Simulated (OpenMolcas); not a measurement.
# C3H12InP (SMILES C[In-](C)(C)[PH3+]), step by step, part 3 of 3

OpenMolcas 26.06. The steps go on from the part before.

### 6 An energy scan at MC-PDFT[tPBE](2,2)/ANO-RCC-VDZ (DKH2, RICD fitting) (run 5)

File step5.input:

```
>>> COPY $CurrDir/step2.RasOrb $Project.RasOrb
>>> ForEach K in (1, 2, 3, 4, 5, 6, 7, 8, 9)

&GATEWAY
 COORD=$CurrDir/point$K.xyz
 BASIS=ANO-RCC-VDZ
 GROUP=NoSym
 RICD

&SEWARD

&RASSCF
 FILEORB=$Project.RasOrb
 SPIN=1
 NACTEL=2 0 0
 INACTIVE=46
 RAS2=2
 ORBLISTING=Nothing
 ORBAPPEAR=Compact

&MCPDFT
 KSDFT=T:PBE
>>> EndDo
```

On the command line:

```bash
$ export MOLCAS_MEM=1860
$ pymolcas step5.input > step5.log
```

Log:

```text
--- Start Module: gateway ---

                                              &GATEWAY

                       available to each process: 1.9 GB of memory, 1 thread

++    Symmetry information:
      ---------------------

                    Character Table for C1

                             E
                    a        1  x, y, xy, Rz, z, xz, Ry, yz, Rx, I
--

++    Basis set information:
      ----------------------

      Basis set label: C.ANO-RCC...3S2P.

      Electronic valence basis set:
      ------------------
      Associated Effective Charge   6.000000 au
      Associated Actual Charge      6.000000 au
      Nuclear Model: Point charge

      Shell  nPrim  nBasis  Cartesian Spherical Contaminant
         s      14       3        X
         p       9       2        X

      Basis set label: IN.ANO-RCC...6S5P2D.

      Electronic valence basis set:
      ------------------
      Associated Effective Charge  49.000000 au
      Associated Actual Charge     49.000000 au
      Nuclear Model: Point charge

      Shell  nPrim  nBasis  Cartesian Spherical Contaminant
         s      22       6        X
         p      19       5        X
         d      13       2                 X

      Basis set label: C.ANO-RCC...3S2P.

      Electronic valence basis set:
      ------------------
      Associated Effective Charge   6.000000 au
      Associated Actual Charge      6.000000 au
      Nuclear Model: Point charge

      Shell  nPrim  nBasis  Cartesian Spherical Contaminant
         s      14       3        X
         p       9       2        X

      Basis set label: P.ANO-RCC...4S3P.

      Electronic valence basis set:
      ------------------
      Associated Effective Charge  15.000000 au
      Associated Actual Charge     15.000000 au
      Nuclear Model: Point charge

      Shell  nPrim  nBasis  Cartesian Spherical Contaminant
         s      17       4        X
         p      12       3        X

      Basis set label: H.ANO-RCC...2S.

      Electronic valence basis set:
      ------------------
      Associated Effective Charge   1.000000 au
      Associated Actual Charge      1.000000 au
      Nuclear Model: Point charge

      Shell  nPrim  nBasis  Cartesian Spherical Contaminant
         s       8       2        X
--

++    Molecular structure info:
      -------------------------

                    ************************************************
                    **** Cartesian Coordinates / bohr, angstrom ****
                    ************************************************

     Center  Label                x              y              z                     x              y              z
        1      C1              -1.406977       2.104238      -3.664517             -0.744540       1.113515      -1.939179
        2      IN2              0.707513      -0.016053      -0.848882              0.374400      -0.008495      -0.449209
        3      C3               4.026477       1.689803       0.874189              2.130720       0.894205       0.462601
[... 13 lines of this table left out ...]
       17      H17             -2.150452       0.256256       5.716140             -1.137970       0.135605       3.024851

                    *************************************************
                    **** InterNuclear Distances / bohr, angstrom ****
                    *************************************************

     Atom centers         bohr        angstrom
    9 H9        3 C3      2.063376        1.091892
   12 H12       4 C4
    8 H8        1 C1      2.063408        1.091909
   10 H10       3 C3
    7 H7        1 C1      2.063447        1.091929
   14 H14       4 C4
   11 H11       3 C3      2.065499        1.093015
    6 H6        1 C1      2.065537        1.093035
   13 H13       4 C4
   15 H15       5 P5      2.403731        1.272000
   16 H16       5 P5      2.670342        1.413084
   17 H17       5 P5      2.670429        1.413130
   11 H11      10 H10     3.334485        1.764533
    7 H7        6 H6      3.334512        1.764548
   11 H11       9 H9
   14 H14      13 H13
    8 H8        6 H6      3.334539        1.764562
   13 H13      12 H12     3.334586        1.764587
   10 H10       9 H9      3.355239        1.775516
    8 H8        7 H7      3.355297        1.775547
   14 H14      12 H12
   17 H17      15 H15     3.792306        2.006802
   16 H16      15 H15     3.792370        2.006836
   17 H17      16 H16     3.987453        2.110069
    3 C3        2 IN2     4.110275        2.175064
    4 C4        2 IN2
    2 IN2       1 C1      4.110293        2.175073
   11 H11       2 IN2     5.183451        2.742964
   13 H13       2 IN2     5.183542        2.743012
[... 5 lines of this table left out ...]
    8 H8        2 IN2     5.229248        2.767199
   14 H14       2 IN2
    5 P5        2 IN2     5.431502        2.874227
--

            Nuclear Potential Energy            599.42003021 au

--- Stop Module: gateway /rc=_RC_ALL_IS_WELL_ ---
--- Module gateway spent 4 seconds ---

--- Start Module: seward ---

                                              &SEWARD

                       available to each process: 1.9 GB of memory, 1 thread

[... 133 lines left out ...]
      Convergence after 11 iterations
[... 12 lines left out ...]
      conf/sym  11     Coeff  Weight
[... 14 lines left out ...]
      RASSCF energy for state  1                  -6339.15980277
[... 47 lines left out ...]
      Dipole Moment (debye):
[... 137 lines left out ...]
      Wave function energy weight                0.00
[... 270 lines left out ...]
      Nuclear repulsion energy =  598.51842565
[... 90 lines left out ...]
      printout of CI-coefficients larger than  0.05 for root  1
[... 9 lines left out ...]
      *                                                    Final results                                                     *
[... 19 lines left out ...]
::    RASSCF root number  1 Total energy:  -6339.17448781
[... 116 lines left out ...]
      Spin density orbitals for root   1 are written to the SPDORB.1 file
[... 117 lines left out ...]
      Total MCPDFT energy for state   1                                 -6342.71103320
[... 286 lines left out ...]
      Convergence after 11 iterations
[... 12 lines left out ...]
      conf/sym  11     Coeff  Weight
[... 14 lines left out ...]
      RASSCF energy for state  1                  -6339.17205037
[... 47 lines left out ...]
      Dipole Moment (debye):
[... 138 lines left out ...]
      Wave function energy weight                0.00
[... 268 lines left out ...]
      Nuclear repulsion energy =  596.73533008
[... 90 lines left out ...]
      printout of CI-coefficients larger than  0.05 for root  1
[... 9 lines left out ...]
      *                                                    Final results                                                     *
[... 19 lines left out ...]
::    RASSCF root number  1 Total energy:  -6339.15441126
[... 117 lines left out ...]
      Spin density orbitals for root   1 are written to the SPDORB.1 file
[... 117 lines left out ...]
      Total MCPDFT energy for state   1                                 -6342.68920986
[... 286 lines left out ...]
      Convergence after 11 iterations
[... 12 lines left out ...]
      conf/sym  11     Coeff  Weight
[... 14 lines left out ...]
      RASSCF energy for state  1                  -6339.12476963
[... 47 lines left out ...]
      Dipole Moment (debye):
[... 139 lines left out ...]
      Wave function energy weight                0.00
[... 269 lines left out ...]
      Nuclear repulsion energy =  594.49373965
[... 90 lines left out ...]
      printout of CI-coefficients larger than  0.05 for root  1
[... 9 lines left out ...]
      *                                                    Final results                                                     *
[... 19 lines left out ...]
::    RASSCF root number  1 Total energy:  -6339.09423970
[... 118 lines left out ...]
      Spin density orbitals for root   1 are written to the SPDORB.1 file
[... 117 lines left out ...]
      Total MCPDFT energy for state   1                                 -6342.61949297
[... 286 lines left out ...]
      Convergence after 13 iterations
[... 12 lines left out ...]
      conf/sym  11     Coeff  Weight
[... 14 lines left out ...]
      RASSCF energy for state  1                  -6339.07324648
[... 47 lines left out ...]
      Dipole Moment (debye):
[... 139 lines left out ...]
      Wave function energy weight                0.00
[... 267 lines left out ...]
      Nuclear repulsion energy =  592.20973453
[... 90 lines left out ...]
      printout of CI-coefficients larger than  0.05 for root  1
[... 9 lines left out ...]
      *                                                    Final results                                                     *
[... 19 lines left out ...]
::    RASSCF root number  1 Total energy:  -6339.06329443
[... 118 lines left out ...]
      Spin density orbitals for root   1 are written to the SPDORB.1 file
[... 117 lines left out ...]
      Total MCPDFT energy for state   1                                 -6342.57961860
[... 285 lines left out ...]
      Convergence after 10 iterations
[... 12 lines left out ...]
      conf/sym  11     Coeff  Weight
[... 14 lines left out ...]
      RASSCF energy for state  1                  -6339.06059584
[... 47 lines left out ...]
      Dipole Moment (debye):
[... 56 lines left out ...]
      NBO located      1.000 non-bonded electrons on atom IN2
      NBO located      1.000 non-bonded electrons on atom IN2
      NBO located      1.000 non-bonded electrons on atom IN2
      NBO located      1.000 non-bonded electrons on atom IN2
      NBO located      1.000 non-bonded electrons on atom IN2
      NBO located      1.000 non-bonded electrons on atom IN2
      NBO located      1.000 non-bonded electrons on atom IN2
      NBO located      1.000 non-bonded electrons on atom IN2
      NBO located      1.000 non-bonded electrons on atom IN2
      NBO located      1.000 non-bonded electrons on atom IN2
      NBO located      1.000 non-bonded electrons on atom IN2
      NBO located      1.000 non-bonded electrons on atom IN2
      NBO located      0.997 non-bonded electrons on atom C3
      NBO located      0.994 non-bonded electrons on atom C4
      NBO located      1.016 non-bonded electrons on atom C4
      NBO located      1.014 non-bonded electrons on atom P5
      NBO located      1.000 non-bonded electrons on atom P5
      NBO located      1.000 non-bonded electrons on atom P5
      NBO located      0.999 non-bonded electrons on atom P5
      NBO located      0.999 non-bonded electrons on atom P5
      The remaining   17.315 electrons are to be considered as diffuse
--

--

      Average orbitals are written to the RASORB file
      Natural orbitals for root   1 are written to the RASORB.1 file
      Spin density orbitals for root   1 are written to the SPDORB.1 file

--- Stop Module: rasscf /rc=_RC_ALL_IS_WELL_ ---
--- Module rasscf spent 4 seconds ---

--- Start Module: mcpdft ---

                                              &MCPDFT

                       available to each process: 1.9 GB of memory, 1 thread

 ###############################################################################
 ###    WARNING: Deprecation warning: KSDF should be replaced                ###
 ###    with FUNC keyword                                                    ###
 ###############################################################################

++    Wave function specifications:
      -----------------------------

      Number of closed shell electrons          92
      Number of electrons in active shells       2
      Max number of holes in RAS1 space          0
      Max nr of electrons in RAS3 space          0
      Number of inactive orbitals               46
      Number of active orbitals                  2
      Number of secondary orbitals              47
      Spin quantum number                      0.0
      State symmetry                             1
      Number of CSFs                             3
      Number of RASSCF root(s) available         1
--

++    Orbital specifications:
      -----------------------

      Symmetry species                           1
                                                 a
      Frozen orbitals                            0
      Inactive orbitals                         46
      Active orbitals                            2
      RAS1 orbitals                              0
      RAS2 orbitals                              2
      RAS3 orbitals                              0
      Secondary orbitals                        47
      Deleted orbitals                           0
      Number of basis functions                 95
--

++    MCPDFT specifications:
      ----------------------

      Cholesky decomposition                     On
      Type of calculation                        MC-PDFT
      On-Top Functional                          T:PBE
      Exchange scaling factor                    1.00
      Correlation scaling factor                 1.00
      Wave function energy weight                0.00
--

      Numerical integration parameters
      --------------------------------
      Radial quadrature type:                         MHL
      Size of radial grid:                            75
      Lebedev angular grid:                           29
      Angular grid pruned with the crowding factor:  3.00E+00
                                 and fading factor:  6.00E+00
      Screening threshold for integral computation:   1.00E-11
      Radial quadrature accuracy:                     1.00E-25
      Maximum batch size:                             128
      AO values are stored on disk

++    DFT functional specifications:
      ------------------------------
      Using Libxc version: 6.2.2
      Please cite the following reference:
      S. Lehtola, C. Steigemann, M. J.T. Oliveira, and M. A.L. Marques.,  SoftwareX 7, 1–5 (2018) doi:10.1016/j.softx.2017.11.002

      * Perdew, Burke & Ernzerhof
        - J. P. Perdew, K. Burke, and M. Ernzerhof.,  Phys. Rev. Lett. 77, 3865 (1996) doi:10.1103/PhysRevLett.77.3865
        - J. P. Perdew, K. Burke, and M. Ernzerhof.,  Phys. Rev. Lett. 78, 1396 (1997) doi:10.1103/PhysRevLett.78.1396
      * Perdew, Burke & Ernzerhof
        - J. P. Perdew, K. Burke, and M. Ernzerhof.,  Phys. Rev. Lett. 77, 3865 (1996) doi:10.1103/PhysRevLett.77.3865
        - J. P. Perdew, K. Burke, and M. Ernzerhof.,  Phys. Rev. Lett. 78, 1396 (1997) doi:10.1103/PhysRevLett.78.1396
--
   File JOBOLD not found -- use JOBIPH.
      The MO-coefficients are taken from the file:
      JOBIPH
 Reference MC-SCF energies taken from JOBIPH

++    MC-PDFT RESULTS, STATE 0001
      ---------------------------

      MCSCF reference energy                                            -6339.06059584

      Integrated total density:                                                 94.000
      Integrated alpha density before functional transformation:                47.000
      Integrated  beta density before functional transformation:                47.000
      Integrated alpha density  after functional transformation:                47.984
      Integrated  beta density  after functional transformation:                46.015
      Integrated alpha tau     before functional transformation:                 0.000
      Integrated  beta tau     before functional transformation:                 0.000
      Integrated alpha tau      after functional transformation:                 0.000
      Integrated  beta tau      after functional transformation:                 0.000
      NOTE:
      Densities after transformation are intermediate quantities
      and should not be interpreted as real spin densities

      Exchange energy scaling factor                                          1.000000
      Correlation energy scaling factor                                       1.000000

      Integrated alpha exchange energy                                     -100.664112
      Integrated beta  exchange energy                                      -99.955945
      Integrated  correlation   energy                                       -4.083689

      Nuclear Repulsion energy                                            590.85368675
      CASSCF contribution energy                                        -6137.87301062
      On-top energy                                                      -204.70374606

      Total MCPDFT energy for state   1                                 -6342.57675668
--

::    MCPDFT root number  1 Total energy:  -6342.57675668

--- Stop Module: mcpdft /rc=_RC_ALL_IS_WELL_ ---
--- Module mcpdft spent 4 seconds ---

>>> END FOREACH

.##################.
.# Happy landing! #.
.##################.

    Timing: Wall=152.21 User=139.93 System=11.92
```

It took 2.5 min on 1 thread of Arm Neoverse V1, shared host; peak memory 0.33 GiB.

The scan, from its lowest point:

```csv
H15–P5 (Å),energy (kJ/mol)
1.272,38.7
1.413,0.0
1.554,7.2
1.766,57.3
2.049,144.6
2.402,240.3
2.826,311.0
3.391,345.0
4.239,352.5
```

### 7 Outcome

The summary covers parts 1 to 3.

```
                                                        quantity           value
                              run 1, HF/ANO-RCC-MB: total energy  -6338.99548 Eh
                             run 1, HF/ANO-RCC-MB: dipole moment          3.39 D
                               run 1, HF/ANO-RCC-MB: HOMO energy       -10.06 eV
                               run 1, HF/ANO-RCC-MB: LUMO energy         3.71 eV
                             run 1, HF/ANO-RCC-MB: HOMO–LUMO gap        13.77 eV
                    run 2, CASSCF(2,2)/ANO-RCC-VDZ: total energy  -6339.17449 Eh
  run 2, CASSCF(2,2)/ANO-RCC-VDZ: dipole moment (CASSCF density)          3.41 D
       run 3, CASPT2(2,2)/ANO-RCC-VDZ: lowest energy of the scan  -6339.55393 Eh
    run 4, SC-NEVPT2(2,2)/ANO-RCC-VDZ: lowest energy of the scan  -6339.55339 Eh
run 5, MC-PDFT[tPBE](2,2)/ANO-RCC-VDZ: lowest energy of the scan  -6342.71103 Eh
```

What this shows: Mulliken charges (run 2, CASSCF(2,2)/ANO-RCC-VDZ) run from -0.71 on C1 to +1.15 on In2.
